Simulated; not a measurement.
# C: random displacements, part 2 of 3

This session takes C and sets out to relax the cell and compute energies and forces of randomly disturbed cells.

DFT LDA, scalar-relativistic, plane waves, PAW. Earlier steps stand in the parts before.

## Step 3: Relaxing cell and atoms

input.yaml reads:

```yaml
crystal:
  lattice:
    - [2.115211275, -4.35931149, 0.0]
    - [2.115211275, 4.35931149, 0.0]
    - [0.0, 0.0, 2.49959613]
  atoms:
    - { symbol: C, position: [0.64821512, 0.98139076, 0.0] }
    - { symbol: C, position: [0.35178488, 0.01860924, 0.0] }
    - { symbol: C, position: [0.01860924, 0.35178488, 0.0] }
    - { symbol: C, position: [0.98139076, 0.64821512, 0.0] }
    - { symbol: C, position: [0.40472909, 0.226375, 0.5] }
    - { symbol: C, position: [0.59527091, 0.773625, 0.5] }
    - { symbol: C, position: [0.773625, 0.59527091, 0.5] }
    - { symbol: C, position: [0.226375, 0.40472909, 0.5] }
basis:
  ecutwfc: 420
kpoints:
  mp_grid: { grid: [6, 6, 10] }
hamiltonian:
  xc: lda
scf:
  occupations: { method: gaussian, width: 0.02 }
output:
  forces: true
  stress: true
  eigenvalues: true
relax:
  adjacent_minimum: "off"
  f_tol: 0.005
  max_steps: 80
  cell: { stress_tol: 0.05 }
```

Command:

```sh
$ dft run input.yaml --threads 2 --pin off --max-ram 5120MiB --backend cpu --events-out ev --progress --plain --runs-dir out
```

The log of the run:

```text
Warning: RAYON_NUM_THREADS=2 ignored (pool sized by the plan → 2); use --threads N
Engine: dft, x86_64-unknown-linux-gnu
Pseudopotentials: kind: paw
Pseudopotential: C, paw, valence charge 4, recommended cutoff 420 eV (normal), C.paw
Functional definition: SPW92
  exchange = slater_x
  correlation = pw_c
Crystal: 8 atoms, lattice volume = 46.097 Å³
Basis set: ecut = 420 eV, 893 PW (Γ)
Bands: 24, of which v1, the nominal top of the filled ones, is band 16 counted from 1 (15 counted from 0)
Symmetry: 8 space group operations
Space group: Cmmm (ITA 65), of the structure as read, at distance tolerance 3.6e-5 Å
k-points: 78 of 360
Non-local potential: C, projectors of the file, l = 0: 2, l = 1: 2, l = 2: 1
PAW form: soft (Blöchl's): semilocal exchange-correlation on the pseudo side does not see the compensation charge
PAW frozen core: C, regenerated for the run's functional, and the local potential with it (the file was generated under x = pbe(κ = 0.804, μ = 0.2195149727645171), c = pbe(β = 0.06672455060314922))
PAW one-centre angular grid: C, 110 points (default); XC on 64 Gauss nodes
Initial density: superposition of atomic densities (neutral atoms: chi_scale 0, normalization atom), corrected by the library's trained network
Initial wavefunctions: pseudopotential atomic-orbital guess
Functional: x = slater, c = lda
SCF iter   1: F=—  HF=-1942.803619 eV  |F-HF|=—  |Δ(HF+E_count)|=         —  Δρ=8.52e-3  dr2=1.39e-2  ethr=1.77e-3  ⟨swp⟩=6.0  Hψ=9090  notcnv=0  defer=3
preconditioner: auto → none  [insulator: Δε(μ)=3.111 eV  Ē_g=16.597 eV  σ=0.020 eV  W_gap=1.00  n_scr=8 (ndim 8)  ℏωp=30.9 eV  f_vac=0.000  D(μ)=0.00/eV (n_scr^D=0)  ε∞_Penn≈4.5]
SCF iter   2: F=—  HF=-1942.799420 eV  |F-HF|=—  |Δ(HF+E_count)|=   4.20e-3  Δρ=4.05e-3  dr2=2.73e-3  ethr=4.35e-5  ⟨swp⟩=2.1  Hψ=3091  notcnv=0  defer=205
SCF iter   3: F=—  HF=-1942.798720 eV  |F-HF|=—  |Δ(HF+E_count)|=   7.00e-4  Δρ=5.29e-4  dr2=2.13e-4  ethr=8.53e-6  ⟨swp⟩=2.4  Hψ=2661  notcnv=0  defer=207
SCF iter   4: F=—  HF=-1942.798663 eV  |F-HF|=—  |Δ(HF+E_count)|=   5.76e-5  Δρ=9.54e-5  dr2=2.61e-6  ethr=6.65e-7  ⟨swp⟩=2.0  Hψ=2473  notcnv=0  defer=207
SCF iter   5: F=—  HF=-1942.798661 eV  |F-HF|=—  |Δ(HF+E_count)|=   1.91e-6  Δρ=2.82e-5  dr2=2.90e-7  ethr=8.15e-9  ⟨swp⟩=2.0  Hψ=2822  notcnv=0  defer=207
SCF iter   6: F=-1942.798661 eV  HF=-1942.798661 eV  |F-HF|=5.75e-9  |Δ(HF+E_count)|=   7.40e-8  Δρ=9.74e-6  dr2=1.91e-8  ethr=3.13e-10  ⟨swp⟩=9.1  Hψ=8156  notcnv=0
SCF 1 converged in 6 iterations: F = -1942.798661 eV  dr2 = 1.91e-8
relax step   1: F+E_penalty+E_count = -1942.79866066 eV  Δ(F+E_penalty+E_count) = +0.000e0 eV  max|allowed force component| = 2.678e-2 eV/Å  Δτ_max = 0.0000 Å  P = -7.436 GPa  Ω = 46.097 Å³  (6 SCF iters, dr2 threshold 1.00e-7 eV, accepted)
Crystal: 8 atoms, lattice volume = 45.613 Å³
Basis set: ecut = 420 eV, 885 PW (Γ)
Initial density: handed on by an earlier stage of this run
Initial wavefunctions: those handed on with the density
iter 1 solved again at ethr=1.15e-5 eV; its pass at ethr=3.10e-3 eV (dr2=3.68e-3 eV) is discarded
SCF iter   1: F=—  HF=-1942.819592 eV  |F-HF|=—  |Δ(HF+E_count)|=         —  Δρ=2.91e-3  dr2=3.39e-3  ethr=1.15e-5  ⟨swp⟩=2.0  Hψ=10183  notcnv=0
preconditioner: auto → none  [insulator: Δε(μ)=3.105 eV  Ē_g=16.726 eV  σ=0.020 eV  W_gap=1.00  n_scr=8 (ndim 8)  ℏωp=31.1 eV  f_vac=0.000  D(μ)=0.00/eV (n_scr^D=0)  ε∞_Penn≈4.5]
SCF iter   2: F=—  HF=-1942.818232 eV  |F-HF|=—  |Δ(HF+E_count)|=   1.36e-3  Δρ=9.49e-4  dr2=3.74e-4  ethr=1.06e-5  ⟨swp⟩=2.9  Hψ=3652  notcnv=0
SCF iter   3: F=—  HF=-1942.818097 eV  |F-HF|=—  |Δ(HF+E_count)|=   1.35e-4  Δρ=2.27e-4  dr2=4.59e-5  ethr=1.17e-6  ⟨swp⟩=2.0  Hψ=3075  notcnv=0
SCF iter   4: F=—  HF=-1942.818084 eV  |F-HF|=—  |Δ(HF+E_count)|=   1.26e-5  Δρ=6.82e-5  dr2=1.05e-6  ethr=1.44e-7  ⟨swp⟩=2.0  Hψ=2614  notcnv=0
SCF iter   5: F=-1942.818084 eV  HF=-1942.818084 eV  |F-HF|=2.28e-8  |Δ(HF+E_count)|=   2.13e-7  Δρ=1.80e-5  dr2=9.74e-8  ethr=2.50e-9  ⟨swp⟩=5.8  Hψ=7911  notcnv=0
SCF 2 converged in 5 iterations: F = -1942.818084 eV  dr2 = 9.74e-8
relax step   2: F+E_penalty+E_count = -1942.81808413 eV  Δ(F+E_penalty+E_count) = -1.942e-2 eV  max|allowed force component| = 1.171e-2 eV/Å  Δτ_max = 0.0009 Å  P = -2.799 GPa  Ω = 45.613 Å³  energy of the carried Pulay correction = +3.880e-3 eV  (5 SCF iters, dr2 threshold 8.00e-7 eV, accepted)
Crystal: 8 atoms, lattice volume = 45.326 Å³
Basis set: ecut = 420 eV, 881 PW (Γ)
iter 1 solved again at ethr=4.17e-6 eV; its pass at ethr=3.10e-3 eV (dr2=1.34e-3 eV) is discarded
SCF iter   1: F=—  HF=-1942.823402 eV  |F-HF|=—  |Δ(HF+E_count)|=         —  Δρ=1.75e-3  dr2=1.23e-3  ethr=4.17e-6  ⟨swp⟩=2.1  Hψ=9701  notcnv=0
preconditioner: auto → none  [insulator: Δε(μ)=3.079 eV  Ē_g=16.795 eV  σ=0.020 eV  W_gap=1.00  n_scr=8 (ndim 8)  ℏωp=31.2 eV  f_vac=0.000  D(μ)=0.00/eV (n_scr^D=0)  ε∞_Penn≈4.5]
SCF iter   2: F=—  HF=-1942.822908 eV  |F-HF|=—  |Δ(HF+E_count)|=   4.93e-4  Δρ=5.72e-4  dr2=1.35e-4  ethr=3.85e-6  ⟨swp⟩=2.1  Hψ=3129  notcnv=0
SCF iter   3: F=—  HF=-1942.822861 eV  |F-HF|=—  |Δ(HF+E_count)|=   4.69e-5  Δρ=1.06e-4  dr2=9.37e-6  ethr=4.21e-7  ⟨swp⟩=2.0  Hψ=3055  notcnv=0
SCF iter   4: F=-1942.822859 eV  HF=-1942.822859 eV  |F-HF|=1.53e-7  |Δ(HF+E_count)|=   2.47e-6  Δρ=3.97e-5  dr2=4.71e-7  ethr=2.50e-9  ⟨swp⟩=4.5  Hψ=9412  notcnv=0
the search or the solves at the SCF's close seem to have found levels that the self-consistency loop had missed (the run counts 1). By its estimate they hold under 1e-12 electrons; where the run keeps them, the occupations were computed again with them
SCF 3 converged in 4 iterations: F = -1942.822859 eV  dr2 = 4.71e-7
relax step   3: F+E_penalty+E_count = -1942.82285885 eV  Δ(F+E_penalty+E_count) = -4.775e-3 eV  max|allowed force component| = 3.771e-3 eV/Å  Δτ_max = 0.0004 Å  P = +0.067 GPa  Ω = 45.326 Å³  energy of the carried Pulay correction = +6.193e-3 eV  (4 SCF iters, dr2 threshold 8.00e-7 eV, accepted)
Crystal: 8 atoms, lattice volume = 45.332 Å³
iter 1 solved again at ethr=5.28e-9 eV; its pass at ethr=3.10e-3 eV (dr2=1.69e-6 eV) is discarded
SCF iter   1: F=—  HF=-1942.822824 eV  |F-HF|=—  |Δ(HF+E_count)|=         —  Δρ=8.49e-5  dr2=1.72e-6  ethr=5.28e-9  ⟨swp⟩=2.1  Hψ=10299  notcnv=0
preconditioner: auto → none  [insulator: Δε(μ)=3.062 eV  Ē_g=16.791 eV  σ=0.020 eV  W_gap=1.00  n_scr=8 (ndim 8)  ℏωp=31.2 eV  f_vac=0.000  D(μ)=0.00/eV (n_scr^D=0)  ε∞_Penn≈4.5]
SCF iter   2: F=—  HF=-1942.822824 eV  |F-HF|=—  |Δ(HF+E_count)|=   4.74e-7  Δρ=3.69e-5  dr2=3.61e-7  ethr=5.28e-9  ⟨swp⟩=2.2  Hψ=2743  notcnv=0
SCF iter   3: F=-1942.822824 eV  HF=-1942.822824 eV  |F-HF|=7.40e-8  |Δ(HF+E_count)|=   5.90e-8  Δρ=1.69e-5  dr2=1.06e-7  ethr=6.16e-10  ⟨swp⟩=5.6  Hψ=6927  notcnv=0
SCF 4 converged in 3 iterations: F = -1942.822824 eV  dr2 = 1.06e-7
relax step   4: F+E_penalty+E_count = -1942.82282375 eV  Δ(F+E_penalty+E_count) = +3.510e-5 eV  max|allowed force component| = 2.469e-3 eV/Å  Δτ_max = 0.0001 Å  P = +0.006 GPa  Ω = 45.332 Å³  energy of the carried Pulay correction = +6.150e-3 eV  (3 SCF iters, dr2 threshold 1.97e-7 eV, accepted)
iter 1 solved again at ethr=5.90e-10 eV; its pass at ethr=3.10e-3 eV (dr2=1.89e-7 eV) is discarded
SCF iter   1: F=—  HF=-1942.822820 eV  |F-HF|=—  |Δ(HF+E_count)|=         —  Δρ=2.04e-5  dr2=1.88e-7  ethr=5.90e-10  ⟨swp⟩=2.2  Hψ=10322  notcnv=0
preconditioner: auto → none  [insulator: Δε(μ)=3.063 eV  Ē_g=16.791 eV  σ=0.020 eV  W_gap=1.00  n_scr=8 (ndim 8)  ℏωp=31.2 eV  f_vac=0.000  D(μ)=0.00/eV (n_scr^D=0)  ε∞_Penn≈4.5]
SCF iter   2: F=—  HF=-1942.822819 eV  |F-HF|=—  |Δ(HF+E_count)|=   4.45e-8  Δρ=9.34e-6  dr2=4.89e-8  ethr=5.87e-10  ⟨swp⟩=2.0  Hψ=2817  notcnv=0
SCF iter   3: F=-1942.822819 eV  HF=-1942.822819 eV  |F-HF|=1.30e-9  |Δ(HF+E_count)|=   1.21e-8  Δρ=4.34e-6  dr2=3.75e-9  ethr=5.59e-11  ⟨swp⟩=4.6  Hψ=5634  notcnv=0
SCF 5 converged in 3 iterations: F = -1942.822819 eV  dr2 = 3.75e-9
relax step   5: F+E_penalty+E_count = -1942.82281948 eV  Δ(F+E_penalty+E_count) = +4.278e-6 eV  max|allowed force component| = 4.817e-4 eV/Å  Δτ_max = 0.0000 Å  P = +0.000 GPa  Ω = 45.332 Å³  energy of the carried Pulay correction = +6.143e-3 eV  (3 SCF iters, dr2 threshold 1.79e-8 eV, accepted)
Initial wavefunctions: pseudopotential atomic-orbital guess (no wavefunctions were taken with the density)
iter 1 solved again at ethr=3.98e-8 eV; its pass at ethr=3.10e-3 eV (dr2=1.27e-5 eV) is discarded
SCF iter   1: F=—  HF=-1942.816968 eV  |F-HF|=—  |Δ(HF+E_count)|=         —  Δρ=1.62e-4  dr2=1.73e-6  ethr=3.98e-8  ⟨swp⟩=3.1  Hψ=14814  notcnv=0
SCF iter   2: F=—  HF=-1942.816969 eV  |F-HF|=—  |Δ(HF+E_count)|=   6.25e-7  Δρ=7.90e-5  dr2=3.69e-7  ethr=5.40e-9  ⟨swp⟩=1.1  Hψ=1912  notcnv=0
SCF iter   3: F=—  HF=-1942.816969 eV  |F-HF|=—  |Δ(HF+E_count)|=   1.78e-7  Δρ=6.16e-6  dr2=1.39e-8  ethr=1.15e-9  ⟨swp⟩=2.4  Hψ=3116  notcnv=0
SCF iter   4: F=—  HF=-1942.816969 eV  |F-HF|=—  |Δ(HF+E_count)|=  4.45e-10  Δρ=3.20e-6  dr2=8.14e-9  ethr=4.35e-11  ⟨swp⟩=2.1  Hψ=2930  notcnv=0
SCF iter   5: F=—  HF=-1942.816969 eV  |F-HF|=—  |Δ(HF+E_count)|=   1.81e-9  Δρ=1.32e-6  dr2=1.28e-9  ethr=2.54e-11  ⟨swp⟩=2.2  Hψ=2437  notcnv=0
SCF iter   6: F=-1942.816969 eV  HF=-1942.816969 eV  |F-HF|=5.89e-11  |Δ(HF+E_count)|=  3.09e-10  Δρ=3.21e-7  dr2=6.86e-11  ethr=1.00e-12  ⟨swp⟩=3.1  Hψ=7125  notcnv=0
SCF 6 converged in 6 iterations: F = -1942.816969 eV  dr2 = 6.86e-11
relax step   6: F+E_penalty+E_count = -1942.81696915 eV  Δ(F+E_penalty+E_count) = +5.850e-3 eV  max|allowed force component| = 4.519e-4 eV/Å  Δτ_max = 0.0000 Å  P = -0.195 GPa  Ω = 45.332 Å³  stress off target by 2.31e-1 GPa  SCF on the basis re-selected at this cell (its energy is not comparable with the rows above)  (6 SCF iters)
basis re-selected at this cell: Δ(F+E_penalty+E_count) = +5.850e-3 eV, ΔP = -0.195 GPa vs the last step (what re-selecting the basis moved, of the pressure what is left beyond the Pulay correction that the steps carried, after the strain that the cell walked since its last selection, with what the two solves' SCF thresholds leave and, on support functions, any second-order correction that the steps lacked; it is no measure of the basis error at this ecutwfc). This SCF's stress stands 2.31e-1 GPa from its target on what of the cell is left free (relax.cell.stress_tol is 5.00e-2 GPa) and its largest allowed force component is 4.52e-4 eV/Å (relax.f_tol is 5.00e-3 eV/Å): not within both, so this SCF does not close the relaxation
Crystal: 8 atoms, lattice volume = 45.314 Å³
iter 1 solved again at ethr=1.86e-8 eV; its pass at ethr=3.10e-3 eV (dr2=5.94e-6 eV) is discarded
SCF iter   1: F=—  HF=-1942.817135 eV  |F-HF|=—  |Δ(HF+E_count)|=         —  Δρ=1.18e-4  dr2=5.48e-6  ethr=1.86e-8  ⟨swp⟩=1.6  Hψ=9206  notcnv=0
preconditioner: auto → none  [insulator: Δε(μ)=3.063 eV  Ē_g=16.796 eV  σ=0.020 eV  W_gap=1.00  n_scr=8 (ndim 8)  ℏωp=31.2 eV  f_vac=0.000  D(μ)=0.00/eV (n_scr^D=0)  ε∞_Penn≈4.5]
SCF iter   2: F=—  HF=-1942.817133 eV  |F-HF|=—  |Δ(HF+E_count)|=   2.20e-6  Δρ=3.85e-5  dr2=5.96e-7  ethr=1.71e-8  ⟨swp⟩=2.1  Hψ=3127  notcnv=0
SCF iter   3: F=-1942.817132 eV  HF=-1942.817132 eV  |F-HF|=8.86e-9  |Δ(HF+E_count)|=   2.34e-7  Δρ=4.48e-6  dr2=1.23e-8  ethr=4.16e-10  ⟨swp⟩=4.9  Hψ=7092  notcnv=0
SCF 7 converged in 3 iterations: F = -1942.817132 eV  dr2 = 1.23e-8
relax step   7: F+E_penalty+E_count = -1942.81713236 eV  Δ(F+E_penalty+E_count) = -1.632e-4 eV  max|allowed force component| = 2.571e-4 eV/Å  Δτ_max = 0.0000 Å  P = -0.004 GPa  Ω = 45.314 Å³  energy of the carried Pulay correction = +1.509e-4 eV  (3 SCF iters, dr2 threshold 1.33e-7 eV, accepted)
iter 1 solved again at ethr=3.12e-8 eV; its pass at ethr=3.10e-3 eV (dr2=9.98e-6 eV) is discarded
SCF iter   1: F=—  HF=-1942.817004 eV  |F-HF|=—  |Δ(HF+E_count)|=         —  Δρ=6.08e-6  dr2=1.34e-8  ethr=3.12e-8  ⟨swp⟩=3.2  Hψ=14794  notcnv=0
preconditioner: auto → none  [insulator: Δε(μ)=3.061 eV  Ē_g=16.796 eV  σ=0.020 eV  W_gap=1.00  n_scr=8 (ndim 8)  ℏωp=31.2 eV  f_vac=0.000  D(μ)=0.00/eV (n_scr^D=0)  ε∞_Penn≈4.5]
SCF iter   2: F=—  HF=-1942.817004 eV  |F-HF|=—  |Δ(HF+E_count)|=   1.27e-8  Δρ=2.87e-6  dr2=3.06e-9  ethr=4.19e-11  ⟨swp⟩=2.2  Hψ=2953  notcnv=0
SCF iter   3: F=—  HF=-1942.817004 eV  |F-HF|=—  |Δ(HF+E_count)|=  6.22e-10  Δρ=1.64e-6  dr2=3.93e-10  ethr=9.57e-12  ⟨swp⟩=2.0  Hψ=2607  notcnv=0
SCF iter   4: F=-1942.817004 eV  HF=-1942.817004 eV  |F-HF|=1.61e-11  |Δ(HF+E_count)|=  9.09e-12  Δρ=5.27e-7  dr2=5.43e-11  ethr=1.00e-12  ⟨swp⟩=4.6  Hψ=5934  notcnv=0
SCF 8 converged in 4 iterations: F = -1942.817004 eV  dr2 = 5.43e-11
relax step   8: F+E_penalty+E_count = -1942.81700375 eV  Δ(F+E_penalty+E_count) = +1.286e-4 eV  max|allowed force component| = 2.432e-4 eV/Å  Δτ_max = 0.0000 Å  P = -0.007 GPa  Ω = 45.314 Å³  stress off target by 7.70e-3 GPa  SCF on the basis re-selected at this cell (its energy is not comparable with the rows above)  (4 SCF iters)
basis re-selected at this cell: Δ(F+E_penalty+E_count) = +1.286e-4 eV, ΔP = -0.003 GPa vs the last step (what re-selecting the basis moved, of the pressure what is left beyond the Pulay correction that the steps carried, after the strain that the cell walked since its last selection, with what the two solves' SCF thresholds leave and, on support functions, any second-order correction that the steps lacked; it is no measure of the basis error at this ecutwfc). This SCF's stress stands 7.70e-3 GPa from its target on what of the cell is left free (relax.cell.stress_tol is 5.00e-2 GPa) and its largest allowed force component is 2.43e-4 eV/Å (relax.f_tol is 5.00e-3 eV/Å): within both
SCF converged after 4 iterations
Free energy (F): -1942.817004 eV
Harris-Foulkes:  -1942.817004 eV  (|F-HF|=1.61e-11)
Internal energy: -1942.817004 eV  (E = F + TS)
E sigma→0 (E₀):  -1942.817004 eV
Fermi energy:    14.797067 eV
--- Per-component energies (eV) ---
  E_band       = 130.821847
  E_kinetic    = 743.833425
  E_local      = -534.056141  (includes V_loc(G=0)·N_el)
  E_nonlocal   = 223.290896
  E_hartree    = 120.838534
  E_xc         = -388.101525
  E_vxc        = -483.149120  (∫ρ·V_xc dr)
  E_paw        = -734.546765  (= ΣΔE_a)
  E_vpaw       = -60.774317  (= ΣTr[D̂ρ^β])
  E_aug_tail   = 0.000087  (compensation charges beyond the density's cutoff)
  E_ewald      = -1374.578173
  E_core_change = 0.502660  (= ΣΔE_core)
  E_smearing   = -0.000000  (= −TS)
  E_closure    = -0.000000  (closes the sum)
  Σ components = -1942.817004   (vs F -1942.817004, Δ=0.00e0)
--- Forces (eV/Å), atoms counted from 1 ---
  atom   1  C     -0.00005175     0.00000168     0.00000000
  atom   2  C      0.00005175    -0.00000168    -0.00000000
  atom   3  C      0.00005175     0.00000168    -0.00000000
  atom   4  C     -0.00005175    -0.00000168     0.00000000
  atom   5  C      0.00001585    -0.00024321     0.00000000
  atom   6  C     -0.00001585     0.00024321    -0.00000000
  atom   7  C     -0.00001585    -0.00024321    -0.00000000
  atom   8  C      0.00001585     0.00024321     0.00000000
  max |Σ_I F_I| component: 6.94e-18 eV/Å
--- Stress (GPa, compression-positive) ---
       -0.005946       0.000000       0.000000
        0.000000      -0.006543       0.000000
        0.000000       0.000000      -0.007701
  P = ⅓ Tr σ = -0.0067 GPa (-0.067 kbar)
--- Band table (eV; the first three rows and the last of 78) ---
  k-point 0: bands = ["-8.4734", "-3.1190", "-2.1852", "-1.7183", "-1.1210", "0.8510", "2.1028", "6.7769", "8.8638", "8.9621", "9.3509", "10.0481", "11.1224", "11.2453", "11.4367", "12.0466", "17.9935", "18.1621", "18.3781", "18.5773", "21.8028", "22.1038", "22.6194", "23.2458"]
  k-point 1: bands = ["-8.2863", "-2.9474", "-2.0552", "-1.5520", "-0.9557", "1.0223", "2.2883", "5.8057", "8.8570", "8.8992", "9.0451", "9.1732", "10.4822", "10.7314", "11.0716", "11.8254", "17.9725", "18.7162", "18.8956", "19.2447", "21.1851", "22.5748", "22.8492", "23.6851"]
  k-point 2: bands = ["-7.7276", "-2.4337", "-1.7249", "-1.0552", "-0.4616", "1.5184", "2.8180", "3.8121", "7.2929", "8.0092", "8.1246", "8.3105", "9.7103", "9.8102", "10.3963", "11.1342", "17.8645", "19.3320", "19.5579", "20.2747", "21.9697", "22.7102", "24.2524", "24.9671"]
  k-point 77: bands = ["-3.4146", "-3.1283", "-1.5698", "-1.2390", "1.1034", "1.4769", "3.5848", "3.8294", "5.4287", "5.6114", "6.9438", "7.5129", "7.7207", "7.8492", "7.9969", "8.0088", "17.4164", "17.4977", "18.3368", "18.7962", "22.8821", "23.1775", "24.3557", "25.8003"]
--- Relaxed structure (6 steps of the walk, 6 accepted, 2 SCFs on fresh bases) ---
  F+E_penalty+E_count = -1942.81700375 eV   max|allowed force component| = 2.432e-4 eV/Å   (the final SCF, on the basis selected at the relaxed cell)
  cell:  # Å, volume = 45.3135 Å³
    - [2.103272761975107, -4.333714613593333, -1.6018830988363024e-33]
    - [2.103272761975107, 4.333714613593333, -8.408832262652377e-34]
    - [-1.5440026722334746e-33, 2.181757762404272e-34, 2.485661611376423]
  atoms:
    - { symbol: C, position: [0.6482879638772455, 0.9815881366238365, -1.6837845370889966e-35] }
    - { symbol: C, position: [0.35171203612275453, 0.01841186337616363, -7.20678677924058e-36] }
    - { symbol: C, position: [0.01841186337616363, 0.35171203612275453, -1.61339652652056e-34] }
    - { symbol: C, position: [0.9815881366238365, 0.6482879638772455, 1.4685914775490062e-34] }
    - { symbol: C, position: [0.4045540954358054, 0.22607681478629676, 0.5] }
    - { symbol: C, position: [0.5954459045641947, 0.7739231852137032, 0.5] }
    - { symbol: C, position: [0.7739231852137032, 0.5954459045641947, 0.5] }
    - { symbol: C, position: [0.22607681478629676, 0.4045540954358054, 0.5] }
```

It took 56 s on 2 threads of Intel Xeon at 2.50GHz (Skylake/Cascade Lake), shared host; peak memory 0.38 GiB.

Step by step:

```
step  E - E(step 1) (eV/cell)  largest force component (eV/Å)  pressure (GPa)  volume (Å³)
   1                   0.0000                          0.0268           -7.44        46.10
   2                  -0.0194                          0.0117           -2.80        45.61
   3                  -0.0242                          0.0038            0.07        45.33
   4                  -0.0242                          0.0025            0.01        45.33
   5                  -0.0242                          0.0005            0.00        45.33
   6                  -0.0183                          0.0005           -0.19        45.33
   7                  -0.0185                          0.0003            0.00        45.31
   8                  -0.0183                          0.0002           -0.01        45.31
```

Step 1 is the start. Steps 6, 8 each repeat the geometry before them on a plane-wave basis chosen anew, so the energy can jump there without any move.

Lengths and angles in the start's conventional setting:

|  | before | after | change |
| --- | --- | --- | --- |
| a (Å) | 4.230 | 4.207 | -0.6 % |
| b (Å) | 8.719 | 8.667 | -0.6 % |
| c (Å) | 2.500 | 2.486 | -0.6 % |
| volume (Å³/atom) | 5.76 | 5.66 | -1.7 % |
| shortest distance (Å) | 1.524 | 1.515 | -0.6 % |
| space group (0.01 Å) | Cmmm | Cmmm | same |

Forces and stress were held to the start's 8 operations: a distortion of lower symmetry was not tested.

(Continued in part 3 of 3.)
